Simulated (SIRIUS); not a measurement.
Crystal: Sc2C.

```
Sc C
1.0
     3.33284    0.00000    0.00000
    -1.66642    2.88632    0.00000
     0.00000    0.00000    5.64987
Sc C
2 1
Direct
  0.33333 0.66667 0.28244
  0.66667 0.33333 0.71756
  0.00000 0.00000 0.50000
```

The cell comes from a database or a generator and needn't be the stable form of this composition.

```yaml
Program: SIRIUS 7.10.0
Task: single point
Functional: PBE
Potentials_or_basis: PseudoDojo 0.4.1 PBE standard (scalar relativistic)
Cutoff: 1127 eV
Density_cutoff: 4507 eV
k_mesh: 9 × 9 × 5
Occupations: fermi-dirac, width 0.05 eV
Spin: no spin polarisation
```

On this cell: pressure -0.5 GPa; largest force 0.066 eV/Å; band gap on the k mesh none (metal or under the smearing width).

The same run follows on a disturbed copy (atoms moved at random, drawn with an rms of 0.05 Å):

```xyz
3
Lattice="3.3328 0.0000 0.0000 -1.6664 2.8863 0.0000 0.0000 0.0000 5.6499" Properties=species:S:1:pos:R:3 pbc="T T T"
Sc   -0.0054    1.9416    1.5448
Sc    1.6781    0.9288    4.0021
C     0.0008    0.0153    2.7927
```

**Question.** What changes?

**Answer.** The energy (extrapolated to zero smearing) moves by +2.7 meV/atom; pressure -0.4 GPa; largest force 0.261 eV/Å; band gap on the k mesh none (metal or under the smearing width).

Forces on the atoms (eV/Å):
```
Sc   0.046 -0.095  0.125
Sc  -0.072  0.246  0.045
C    0.025 -0.152 -0.170
```

Stress tensor (GPa, compression positive):
```
-0.57 -0.02 -0.41
-0.02 -0.74  1.17
-0.41  1.17  0.14
```

Cost: of two timed runs behind this (PBE single point; inputs of 3 atoms), the shorter needed 2.8 min of wall time and the longer 12 min, on one thread of Arm Neoverse V2. The hosts were shared with other jobs.
